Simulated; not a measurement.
**MgBr (doublet): one geometry, many settings**

What do other methods and options give for MgBr (doublet) at this geometry, and how long do they take?

The runs use an electronic-structure code, Gaussian basis; the settings change from run to run.

25 further runs of the same task are left out: 10 for a known fault of the program, 6 that didn't finish, 9 set aside as unsound or not needed. Runs told in other sessions of the task aren't counted.

### Step 1. The geometry

The geometry is a PBE0/def2-TZVPD stationary point (not a proven minimum) of the parent state, kept for this charge and spin. No spin-orbit coupling is included. The filled d shell of Br may be among the frozen orbitals whatever the setting's name suggests.

2 atoms, charge 0, spin multiplicity 2.

Atoms are counted from 1 here; the program's logs count them from 0.

Bond lengths: Br1–Mg2 2.475 Å.

### Step 2. CCSD(T) on UHF/6-31G

File in.yaml:

```yaml
crystal:
  periodic: [false, false, false]
  atoms:
    - {symbol: Br, position_ang: [0.000000, 0.000000, 0.000000]}
    - {symbol: Mg, position_ang: [0.000000, 0.000000, 2.474900]}
basis:
  gaussian: {orbitals: 6-31G}
magnetization: {spin_polarized: true, initial_magnetization: 1}
correlation: {method: ccsd_t, electrons: valence}
accuracy: high
```

Launch:

```sh
> dft run in.yaml --threads 1 --pin off --events-out ev --progress --plain --max-ram 2393MiB
```

The log of the run:

```text
Functional definition: HF
  name "HF"
  cite "Fock, Z. Phys. 61, 126 (1930) doi:10.1007/BF01340294"
  parent pbe
  exchange = exact_x
  correlation = 0
663 factors; integrals over basis functions are off by at most 4.2e-9 eV
mean field evaluation 1: about -75421.1873 eV, gradient 8.0e0 eV
mean field evaluation 2: about -75421.2030 eV, gradient 8.1e0 eV
mean field evaluation 4: about -75422.0887 eV, gradient 1.4e0 eV
mean field evaluation 8: about -75422.1543 eV, gradient 3.5e-3 eV
mean field evaluation 16: about -75421.1873 eV, gradient 8.0e0 eV
mean field evaluation 32: about -75418.4868 eV, gradient 5.5e-3 eV
mean field evaluation 64: about -75418.4867 eV, gradient 4.3e-2 eV
mean field evaluation 96: about -75418.7501 eV, gradient 1.9e-4 eV
mean field -75422.15428503 eV, -2771.7130470024 hartree, gradient 2.4e-8 eV, S^2 0.751916; 1 other end points of the search recorded, 0 dependent functions left out
determinant -75422.15428503 eV, -2771.7130470024 hartree, with singles and doubles -75427.06682394 eV, -2771.8935794775 hartree
determinant -75418.75013537 eV, -2771.5879468098 hartree, with singles and doubles -75423.75400933 eV, -2771.7718357861 hartree
10 core orbitals not correlated: weight in the atoms' cores, before any rotation towards them, 1.000 or more for the frozen orbitals, at most 0.000 for the correlated occupied ones
reference -75422.15428503 eV, -2771.7130470024 hartree; 14, 13 occupied and 18, 19 virtual orbitals, 663 factors
second order -4.94007761 eV of doubles, -0.00000000 eV of singles
cycle   1  -4.91214278 eV  change    4.0e-4 eV  update   5.9e-4
cycle   2  -4.91250869 eV  change   -3.7e-4 eV  update   3.8e-4
cycle   3  -4.91238790 eV  change    1.2e-4 eV  update   1.4e-4
cycle   4  -4.91236070 eV  change    2.7e-5 eV  update   5.7e-5
cycle   5  -4.91244211 eV  change   -8.1e-5 eV  update   1.9e-5
cycle   6  -4.91244002 eV  change    2.1e-6 eV  update   5.2e-6
cycle   7  -4.91243745 eV  change    2.6e-6 eV  update   1.6e-6
cycle   8  -4.91243816 eV  change   -7.2e-7 eV  update   5.6e-7
cycle   9  -4.91243828 eV  change   -1.1e-7 eV  update   2.1e-7
cycle  10  -4.91243814 eV  change    1.4e-7 eV  update   7.7e-8
cycle  11  -4.91243818 eV  change   -3.5e-8 eV  update   3.2e-8
cycle  12  -4.91243817 eV  change    4.5e-9 eV  update   1.4e-8
cycle  13  -4.91243810 eV  change    7.4e-8 eV  update   4.5e-8
cycle  14  -4.91243807 eV  change    2.8e-8 eV  update   1.4e-8
cycle  15  -4.91243807 eV  change   -2.7e-9 eV  update   3.7e-9
cycle  16  -4.91243807 eV  change    1.2e-9 eV  update   1.2e-9
perturbative correction -0.05624196 eV, -0.0020668539 hartree
Total energy: -75427.12296506 eV, -2771.8956426257 hartree
```

Run time: 3.9 s. Hardware: 1 thread of Arm Neoverse V1, shared host.

From the report: ⟨S²⟩ of the determinant 0.752 (pure doublet: 0.75); correlation -4.9687 eV; T1 0.011; largest double amplitude 0.04.

### Step 3. CCSD on ROHF/cc-pVDZ

File in.yaml:

```yaml
crystal:
  periodic: [false, false, false]
  atoms:
    - {symbol: Br, position_ang: [0.000000, 0.000000, 0.000000]}
    - {symbol: Mg, position_ang: [0.000000, 0.000000, 2.474900]}
basis:
  gaussian: {orbitals: cc-pVDZ}
magnetization: {spin_polarized: false, initial_magnetization: 1}
hamiltonian: {pseudopotentials: {relativity: scalar}}
correlation: {method: ccsd, electrons: valence}
```

Launched as before.

The log of the run:

```text
Functional definition: HF
  name "HF"
  cite "Fock, Z. Phys. 61, 126 (1930) doi:10.1007/BF01340294"
  parent pbe
  exchange = exact_x
  correlation = 0
479 factors; integrals over basis functions are off by at most 7.5e-4 eV
mean field evaluation 1: about -76109.2971 eV, gradient 1.1e1 eV
mean field evaluation 2: about -76109.3144 eV, gradient 1.1e1 eV
mean field evaluation 4: about -76110.2692 eV, gradient 1.0e0 eV
mean field evaluation 8: about -76110.3012 eV, gradient 2.3e-1 eV
mean field evaluation 16: about -76110.2669 eV, gradient 1.1e0 eV
mean field evaluation 32: about -76106.3238 eV, gradient 5.5e0 eV
mean field evaluation 64: about -76106.8197 eV, gradient 1.0e-3 eV
mean field -76110.30182098 eV, -2797.0020025055 hartree, gradient 4.1e-6 eV, S^2 0.750000; 1 other end points of the search recorded, 0 dependent functions left out
determinant -76110.30182098 eV, -2797.0020025055 hartree, with singles and doubles -76114.48086042 eV, -2797.1555793721 hartree
determinant -76106.81965982 eV, -2796.8740354432 hartree, with singles and doubles -76111.13835182 eV, -2797.0327444468 hartree
10 core orbitals not correlated: weight in the atoms' cores, before any rotation towards them, 1.000 or more for the frozen orbitals, at most 0.000 for the correlated occupied ones
reference -76110.30182098 eV, -2797.0020025055 hartree; 14, 13 occupied and 21, 22 virtual orbitals, 479 factors
second order -3.89321544 eV of doubles, -0.00481686 eV of singles
cycle   1  -4.17922067 eV  change   -1.8e-4 eV  update   5.1e-4
cycle   2  -4.17934202 eV  change   -1.2e-4 eV  update   3.3e-4
cycle   3  -4.17939333 eV  change   -5.1e-5 eV  update   1.6e-4
cycle   4  -4.17936903 eV  change    2.4e-5 eV  update   4.5e-5
cycle   5  -4.17940233 eV  change   -3.3e-5 eV  update   1.2e-5
cycle   6  -4.17941370 eV  change   -1.1e-5 eV  update   4.3e-6
Total energy: -76114.48123468 eV, -2797.1555931262 hartree
Relativity: scalar
```

It took 2.4 s on 1 thread of Arm Neoverse V1, shared host.

From the report: correlation -4.1794 eV; T1 0.010; largest double amplitude 0.03.

### Step 4. CASSCF(5,5)/6-31G

File in.yaml:

```yaml
crystal:
  periodic: [false, false, false]
  atoms:
    - {symbol: Br, position_ang: [0.000000, 0.000000, 0.000000]}
    - {symbol: Mg, position_ang: [0.000000, 0.000000, 2.474900]}
basis:
  gaussian: {orbitals: 6-31G}
magnetization: {spin_polarized: false, initial_magnetization: 1}
hamiltonian: {pseudopotentials: {relativity: scalar}}
correlation: {active_space: {window: {electrons: 5, orbitals: 5}}}
output: {forces: true}
```

Launched as before.

The log of the run:

```text
Functional definition: HF
  name "HF"
  cite "Fock, Z. Phys. 61, 126 (1930) doi:10.1007/BF01340294"
  parent pbe
  exchange = exact_x
  correlation = 0
395 factors; integrals over basis functions are off by at most 1.9e-4 eV
mean field evaluation 1: about -76111.5621 eV, gradient 1.4e1 eV
mean field evaluation 2: about -76111.5753 eV, gradient 1.5e1 eV
mean field evaluation 4: about -76112.5276 eV, gradient 1.1e0 eV
mean field evaluation 8: about -76112.5582 eV, gradient 5.9e-5 eV
mean field -76112.55823130 eV, -2797.0849240555 hartree, gradient 3.6e-6 eV, S^2 0.750000; 0 other end points of the search recorded, 0 dependent functions left out
reference -76112.55823130 eV, -2797.0849240555 hartree; 24, 23 occupied and 18, 19 virtual orbitals, 395 factors
state -76112.95211496 eV, -2797.0993990128 hartree
the calculation of the forces begins
Total energy: -76112.95211496 eV, -2797.0993990128 hartree
Relativity: scalar
Atom 0 at     0.000000     0.000000     0.000000 Å, force    -0.000000     0.000000     0.106606 eV/Å
Atom 1 at     0.000000     0.000000     2.474900 Å, force     0.000000    -0.000000    -0.106606 eV/Å
Dipole moment:    -0.000001     0.000000     0.955900 e Å
```

Run time: 3.3 s. Hardware: 1 thread of Arm Neoverse V1, shared host.

From the report: 100 determinants; active occupations 1.99, 1.99, 1.00, 0.01, 0.01.

### Step 5. HF (ROHF)/aug-cc-pVDZ

File in.yaml:

```yaml
crystal:
  periodic: [false, false, false]
  atoms:
    - {symbol: Br, position_ang: [0.000000, 0.000000, 0.000000]}
    - {symbol: Mg, position_ang: [0.000000, 0.000000, 2.474900]}
basis:
  gaussian: {orbitals: aug-cc-pVDZ}
magnetization: {spin_polarized: false, initial_magnetization: 1}
hamiltonian: {xc: hf, pseudopotentials: {relativity: scalar}}
accuracy: high
output: {forces: true, orbitals: {seedname: orbitals}}
```

The command is unchanged.

The log of the run:

```text
Functional definition: HF
  name "HF"
  cite "Fock, Z. Phys. 61, 126 (1930) doi:10.1007/BF01340294"
  parent pbe
  exchange = exact_x
  correlation = 0
1125 factors; integrals over basis functions are off by at most 4.4e-9 eV
mean field evaluation 1: about -76109.4199 eV, gradient 1.1e1 eV
mean field evaluation 2: about -76109.4231 eV, gradient 1.1e1 eV
mean field evaluation 4: about -76110.3990 eV, gradient 1.1e0 eV
mean field evaluation 8: about -76110.4332 eV, gradient 1.0e-3 eV
mean field -76110.43324430 eV, -2797.0068322236 hartree, gradient 1.0e-8 eV, S^2 0.750000; 0 other end points of the search recorded, 0 dependent functions left out
the calculation of the forces begins
reference -76110.43324430 eV, -2797.0068322236 hartree; 24, 23 occupied and 39, 40 virtual orbitals, 1125 factors
Total energy: -76110.43324430 eV, -2797.0068322236 hartree
Relativity: scalar
Atom 0 at     0.000000     0.000000     0.000000 Å, force    -0.000000     0.000000     0.672140 eV/Å
Atom 1 at     0.000000     0.000000     2.474900 Å, force     0.000000    -0.000000    -0.672140 eV/Å
Dipole moment:     0.000000     0.000000     0.874590 e Å
```

Wall time 3 s (1 thread of Arm Neoverse V1, shared host).

### Step 6. BCCD(T)/6-31G

File in.yaml:

```yaml
crystal:
  periodic: [false, false, false]
  atoms:
    - {symbol: Br, position_ang: [0.000000, 0.000000, 0.000000]}
    - {symbol: Mg, position_ang: [0.000000, 0.000000, 2.474900]}
basis:
  gaussian: {orbitals: 6-31G}
magnetization: {spin_polarized: false, initial_magnetization: 1}
hamiltonian: {xc: {name: PBE}}
correlation: {method: bccd_t, electrons: all, diis_vectors: 12}
```

Same command.

The log of the run:

```text
Functional definition: PBE
  name "PBE"
  cite "Perdew, Burke & Ernzerhof, Phys. Rev. Lett. 77, 3865 (1996) doi:10.1103/PhysRevLett.77.3865"
  parent pbe
  parameter kappa = 0.804
  parameter beta = 0.06672455060314922
  exchange = pbe_x(kappa = kappa, mu = beta*pi^2/3)
  correlation = pbe_c(beta = beta)
392 factors; integrals over basis functions are off by at most 4.0e-4 eV
mean field evaluation 1: about -75466.0772 eV, gradient 1.6e1 eV
mean field evaluation 2: about -75466.0756 eV, gradient 1.6e1 eV
mean field evaluation 4: about -75467.4250 eV, gradient 1.6e0 eV
mean field evaluation 8: about -75467.4477 eV, gradient 1.9e-2 eV
mean field evaluation 16: about -75463.5905 eV, gradient 6.1e0 eV
mean field evaluation 32: about -75445.8396 eV, gradient 3.2e1 eV
mean field -75467.44772920 eV, -2773.3775503748 hartree, gradient 2.1e-6 eV, S^2 0.750000; 0 other end points of the search recorded, 0 dependent functions left out
reference -75421.70471961 eV, -2771.6965257780 hartree; 24, 23 occupied and 18, 19 virtual orbitals, 392 factors
second order -6.56884063 eV of doubles, -0.37282709 eV of singles
cycle   1  -6.41108855 eV  change    5.2e-1 eV  update   6.6e-2
cycle   2  -6.56141781 eV  change   -1.5e-1 eV  update   2.0e-2
cycle   3  -6.58315464 eV  change   -2.2e-2 eV  update   7.9e-3
cycle   4  -6.57406274 eV  change    9.1e-3 eV  update   1.5e-3
cycle   5  -6.57631985 eV  change   -2.3e-3 eV  update   6.0e-4
cycle   6  -6.57607263 eV  change    2.5e-4 eV  update   2.2e-4
cycle   7  -6.57604603 eV  change    2.7e-5 eV  update   8.0e-5
cycle   8  -6.57607358 eV  change   -2.8e-5 eV  update   2.6e-5
perturbative correction -0.09607937 eV, -0.0035308516 hartree
Total energy: -75428.37687255 eV, -2771.9417228762 hartree
```

It took 4.8 s on 1 thread of Arm Neoverse V1, shared host.

From the report: correlation -6.6722 eV; largest double amplitude 0.04.

[end of part 1 of 2]
